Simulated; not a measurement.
# C: energies, forces and stress near the listed structure

How do energy, forces, pressure and gap of C change under moves of single atoms, random distortions, further strains and shifts, swapped elements, distortions that keep the symmetry, other functionals? Each case is one self-consistent run.

Program: an electronic-structure code. Level of theory: DFT PBEsol, scalar-relativistic, plane waves, PAW. These are calculated values, not measurements.

1 further run of the same task is left out (set aside as unsound or not needed).

**1. The system as given**

It takes space group R-3m (No. 166, trigonal). Conventional cell: a = 2.456 Å, b = 2.456 Å, c = 10.041 Å, α = 90.00°, β = 90.00°, γ = 120.00°. C (site symmetry 3m) is surrounded by 3 C at 1.42 Å.

As a file:

```cif
data_structure
_symmetry_space_group_name_H-M 'P 1'
_symmetry_Int_Tables_number 1
_cell_length_a 3.6350
_cell_length_b 3.6350
_cell_length_c 3.6350
_cell_angle_alpha 39.490
_cell_angle_beta 39.490
_cell_angle_gamma 39.490
_cell_volume 17.48
loop_
_atom_site_label
_atom_site_type_symbol
_atom_site_fract_x
_atom_site_fract_y
_atom_site_fract_z
_atom_site_occupancy
C1 C 0.16400 0.16400 0.16400 1
C2 C 0.83600 0.83600 0.83600 1
```

The structure comes from the Crystallography Open Database.

**2. A random distortion, cell strained**

Against the listed cell: strain xx, yy, zz, yz, xz, xy = +2.8, +1.4, +1.1, +1.7, +1.1, -3.0 %; atoms moved by 0.10 Å root mean square, at most 0.10 Å.

input.yaml reads:

```yaml
crystal:
  lattice:
    - [1.2774794696, 0.738312072, 3.4074034326]
    - [-1.247121654, 0.8119936527, 3.3806570188]
    - [0.0789890285, -1.38211843, 3.3584029083]
  atoms:
    - { symbol: C, position: [0.150293419, 0.1805370698, 0.187312241] }
    - { symbol: C, position: [0.849706581, 0.8194629302, 0.812687759] }
basis:
  ecutwfc: 420
kpoints:
  mp_grid: { grid: [15, 15, 15] }
hamiltonian:
  xc: pbesol
scf:
  occupations: { method: gaussian, width: 0.02 }
output:
  forces: true
  stress: true
  eigenvalues: true
```

On the command line:

```
$ dft run input.yaml --threads 1 --pin off --max-ram 1331MiB --backend cpu --events-out ev --progress --plain --runs-dir out
```

The program printed, shortened:

```text
Warning: RAYON_NUM_THREADS=1 ignored (pool sized by the plan → 1); use --threads N
[...]
Pseudopotentials: kind: paw
Pseudopotential: C, paw, valence charge 4, recommended cutoff 420 eV (normal), C.paw
Functional definition: PBEsol
[...]
Crystal: 2 atoms, lattice volume = 18.397 Å³
Basis set: ecut = 420 eV, 361 PW (Γ), FFT grids on a1−a3, −a1+a2, a3, exchange–correlation on 36×36×50 points (8 copies of the dense FFT grid, shifted against one another)
Bands: 8, of which v1, the nominal top of the filled ones, is band 4 counted from 1 (3 counted from 0)
Symmetry: 2 space group operations
Space group: P-1 (ITA 2), of the structure as read, at distance tolerance 2.6e-5 Å
k-points: 1688 of 3375
[...]
SCF iter   1: F=—  HF=-492.947890 eV  |F-HF|=—  |Δ(HF+E_count)|=         —  Δρ=3.76e-3  dr2=1.58e-3  ethr=1.77e-3  ⟨swp⟩=5.2  Hψ=89880  notcnv=0
[...]
SCF iter   6: F=-492.948217 eV  HF=-492.948217 eV  |F-HF|=5.09e-11  |Δ(HF+E_count)|=  8.31e-10  Δρ=6.25e-7  dr2=3.23e-11  ethr=1.51e-11  ⟨swp⟩=1.7  Hψ=42709  notcnv=0
[...]
SCF converged after 6 iterations
Free energy (F): -492.948217 eV
[...]
E sigma→0 (E₀):  -492.948217 eV
Fermi energy:    6.455041 eV
[...]
--- Forces (eV/Å), atoms counted from 1 ---
  atom   1  C      2.65651274     2.80127819    -1.92709207
  atom   2  C     -2.65651274    -2.80127819     1.92709207
[...]
--- Stress (GPa, compression-positive) ---
      -30.324829      18.645495       2.872096
       18.645502      -9.536864       2.912637
        2.872097       2.912635      -0.651244
  P = ⅓ Tr σ = -13.5043 GPa (-135.043 kbar)
--- Band table (eV; the first three rows and the last of 1688) ---
  k-point 0: bands = ["-12.7347", "0.2435", "2.2839", "5.0126", "10.2979", "13.1577", "15.5424", "17.4233"]
[...]
```

It took 39 s on 1 thread of an x86-64 CPU, shared host; peak memory 0.57 GiB.

**3. A change within the space group**

The change: strain xx, yy, zz, yz, xz, xy = +2.3, +2.3, -3.7, +0.0, +0.0, +0.0 %; atoms moved by 0.25 Å root mean square, at most 0.25 Å.

input.yaml reads:

```yaml
crystal:
  lattice:
    - [1.2557060604, 0.7249822319, 3.2216318134]
    - [-1.2557060604, 0.7249822319, 3.2216318134]
    - [0.0, -1.4499644639, 3.2216318134]
  atoms:
    - { symbol: C, position: [0.1391021621, 0.1391021621, 0.1391021621] }
    - { symbol: C, position: [0.8608978379, 0.8608978379, 0.8608978379] }
basis:
  ecutwfc: 420
kpoints:
  mp_grid: { grid: [15, 15, 15] }
hamiltonian:
  xc: pbesol
scf:
  occupations: { method: gaussian, width: 0.02 }
output:
  forces: true
  stress: true
  eigenvalues: true
```

On the command line:

```
$ dft run input.yaml --threads 1 --pin off --max-ram 1331MiB --backend cpu --events-out ev --progress --plain --runs-dir out
```

The program printed, shortened:

```text
Warning: RAYON_NUM_THREADS=1 ignored (pool sized by the plan → 1); use --threads N
[...]
[... 3 set-up lines as earlier in the session ...]
[...]
Crystal: 2 atoms, lattice volume = 17.597 Å³
Basis set: ecut = 420 eV, 359 PW (Γ), exchange–correlation on 48×48×48 points (8 copies of the dense FFT grid, shifted against one another)
Bands: 8, of which v1, the nominal top of the filled ones, is band 4 counted from 1 (3 counted from 0)
Symmetry: 12 space group operations
Space group: R-3m (ITA 166), of the structure as read, at distance tolerance 2.6e-5 Å
k-points: 344 of 3375
[...]
SCF iter   1: F=—  HF=-491.093073 eV  |F-HF|=—  |Δ(HF+E_count)|=         —  Δρ=6.19e-3  dr2=3.40e-3  ethr=1.77e-3  ⟨swp⟩=5.2  Hψ=18013  notcnv=0
[...]
SCF iter   6: F=-491.092672 eV  HF=-491.092672 eV  |F-HF|=3.16e-10  |Δ(HF+E_count)|=   6.80e-9  Δρ=2.03e-6  dr2=6.23e-10  ethr=1.72e-10  ⟨swp⟩=2.0  Hψ=8611  notcnv=0
[...]
SCF converged after 6 iterations
Free energy (F): -491.092672 eV
[...]
E sigma→0 (E₀):  -491.092672 eV
Fermi energy:    6.371195 eV
[...]
--- Forces (eV/Å), atoms counted from 1 ---
  atom   1  C      0.00000000    -0.00000000     7.93690730
  atom   2  C      0.00000000     0.00000000    -7.93690730
[...]
--- Stress (GPa, compression-positive) ---
      -14.860464      -0.000000      -0.000000
       -0.000000     -14.860464       0.000000
       -0.000000       0.000000     -54.501660
  P = ⅓ Tr σ = -28.0742 GPa (-280.742 kbar)
--- Band table (eV; the first three rows and the last of 344) ---
  k-point 0: bands = ["-11.6203", "1.9437", "5.9933", "5.9933", "7.1639", "14.5775", "14.5775", "17.9646"]
[...]
```

Run time: 8.9 s. Hardware: 1 thread of an x86-64 CPU, shared host; peak memory 0.35 GiB.

**4. A distortion that keeps the symmetry**

What differs from the listed cell: strain xx, yy, zz, yz, xz, xy = +1.6, +1.6, +0.1, +0.0, +0.0, +0.0 %; atoms moved by 0.03 Å root mean square, at most 0.03 Å.

input.yaml reads:

```yaml
crystal:
  lattice:
    - [1.2473063601, 0.7201326628, 3.349353747]
    - [-1.2473063601, 0.7201326628, 3.349353747]
    - [0.0, -1.4402653255, 3.349353747]
  atoms:
    - { symbol: C, position: [0.1669877405, 0.1669877405, 0.1669877405] }
    - { symbol: C, position: [0.8330122595, 0.8330122595, 0.8330122595] }
basis:
  ecutwfc: 420
kpoints:
  mp_grid: { grid: [15, 15, 15] }
hamiltonian:
  xc: pbesol
scf:
  occupations: { method: gaussian, width: 0.02 }
output:
  forces: true
  stress: true
  eigenvalues: true
```

On the command line:

```
$ dft run input.yaml --threads 1 --pin off --max-ram 1331MiB --backend cpu --events-out ev --progress --plain --runs-dir out
```

The program printed, shortened:

```text
Warning: RAYON_NUM_THREADS=1 ignored (pool sized by the plan → 1); use --threads N
[...]
[... 3 set-up lines as earlier in the session ...]
[...]
Crystal: 2 atoms, lattice volume = 18.051 Å³
Basis set: ecut = 420 eV, 341 PW (Γ), FFT grids on a1−a3, a2−a3, a3, exchange–correlation on 36×36×50 points (8 copies of the dense FFT grid, shifted against one another)
Bands: 8, of which v1, the nominal top of the filled ones, is band 4 counted from 1 (3 counted from 0)
[... 2 set-up lines as earlier in the session ...]
k-points: 344 of 3375
[...]
SCF iter   1: F=—  HF=-493.347528 eV  |F-HF|=—  |Δ(HF+E_count)|=         —  Δρ=3.67e-3  dr2=1.60e-3  ethr=1.77e-3  ⟨swp⟩=5.2  Hψ=18456  notcnv=0
[...]
SCF iter   6: F=-493.347846 eV  HF=-493.347846 eV  |F-HF|=5.04e-11  |Δ(HF+E_count)|=  2.22e-10  Δρ=8.32e-7  dr2=8.69e-11  ethr=2.50e-11  ⟨swp⟩=1.8  Hψ=8571  notcnv=0
[...]
SCF converged after 6 iterations
Free energy (F): -493.347846 eV
[...]
E sigma→0 (E₀):  -493.347846 eV
Fermi energy:    6.649617 eV
[...]
--- Forces (eV/Å), atoms counted from 1 ---
  atom   1  C      0.00000000    -0.00000000    -0.13121435
  atom   2  C     -0.00000000     0.00000000     0.13121435
[...]
--- Stress (GPa, compression-positive) ---
      -17.248644       0.000000      -0.000000
        0.000000     -17.248644       0.000000
       -0.000000       0.000000       1.383420
  P = ⅓ Tr σ = -11.0380 GPa (-110.380 kbar)
--- Band table (eV; the first three rows and the last of 344) ---
  k-point 0: bands = ["-12.6859", "0.3526", "3.6755", "3.6755", "10.8549", "14.7821", "14.7821", "17.5831"]
[...]
```

Run time: 8.3 s. Hardware: 1 thread of an x86-64 CPU, shared host; peak memory 0.34 GiB.

**5. A change within the space group**

Against the listed cell: strain xx, yy, zz, yz, xz, xy = -0.4, -0.4, +2.6, +0.0, +0.0, +0.0 %; atoms moved by 0.06 Å root mean square, at most 0.06 Å.

input.yaml reads:

```yaml
crystal:
  lattice:
    - [1.2237036938, 0.706505657, 3.4356396864]
    - [-1.2237036938, 0.706505657, 3.4356396864]
    - [0.0, -1.413011314, 3.4356396864]
  atoms:
    - { symbol: C, position: [0.1580245189, 0.1580245189, 0.1580245189] }
    - { symbol: C, position: [0.8419754811, 0.8419754811, 0.8419754811] }
basis:
  ecutwfc: 420
kpoints:
  mp_grid: { grid: [15, 15, 15] }
hamiltonian:
  xc: pbesol
scf:
  occupations: { method: gaussian, width: 0.02 }
output:
  forces: true
  stress: true
  eigenvalues: true
  populations: true
```

On the command line:

```
$ dft run input.yaml --threads 1 --pin off --max-ram 1331MiB --backend cpu --events-out ev --progress --plain --runs-dir out
```

The program printed, shortened:

```text
Warning: RAYON_NUM_THREADS=1 ignored (pool sized by the plan → 1); use --threads N
[...]
[... 3 set-up lines as earlier in the session ...]
[...]
Crystal: 2 atoms, lattice volume = 17.822 Å³
Basis set: ecut = 420 eV, 359 PW (Γ), FFT grids on a1−a3, a2−a3, a3, exchange–correlation on 36×36×50 points (8 copies of the dense FFT grid, shifted against one another)
Bands: 8, of which v1, the nominal top of the filled ones, is band 4 counted from 1 (3 counted from 0)
[... 2 set-up lines as earlier in the session ...]
k-points: 344 of 3375
[...]
SCF iter   1: F=—  HF=-493.115003 eV  |F-HF|=—  |Δ(HF+E_count)|=         —  Δρ=3.29e-3  dr2=1.06e-3  ethr=1.77e-3  ⟨swp⟩=5.2  Hψ=18495  notcnv=0
[...]
SCF iter   6: F=-493.115477 eV  HF=-493.115477 eV  |F-HF|=6.54e-12  |Δ(HF+E_count)|=   1.25e-9  Δρ=4.70e-7  dr2=1.97e-11  ethr=1.04e-11  ⟨swp⟩=1.6  Hψ=8615  notcnv=0
[...]
SCF converged after 6 iterations
Free energy (F): -493.115477 eV
[...]
E sigma→0 (E₀):  -493.115477 eV
Fermi energy:    6.738210 eV
[...]
--- Forces (eV/Å), atoms counted from 1 ---
  atom   1  C      0.00000000    -0.00000000     2.95250137
  atom   2  C      0.00000000     0.00000000    -2.95250137
[...]
--- Stress (GPa, compression-positive) ---
        5.282107       0.000000       0.000000
        0.000000       5.282107      -0.000000
        0.000000       0.000000      -4.706837
  P = ⅓ Tr σ = 1.9525 GPa (19.525 kbar)
--- Band table (eV; the first three rows and the last of 344) ---
  k-point 0: bands = ["-12.8929", "0.0732", "4.1140", "4.1140", "9.9550", "15.2603", "15.2603", "18.7890"]
[...]
--- Löwdin populations: 2 sites ---
  site symbol       q [e]
     0      C      3.9671
     1      C      3.9671
  spilling = 0.008236 (of n_electrons = 8.000000)
```

Run time: 11 s. Hardware: 1 thread of an x86-64 CPU, shared host; peak memory 0.34 GiB.

By site:

| atom | Löwdin electrons |
| --- | --- |
| C1 | 3.97 |
| C2 | 3.97 |

(Continued in part 2 of 2.)
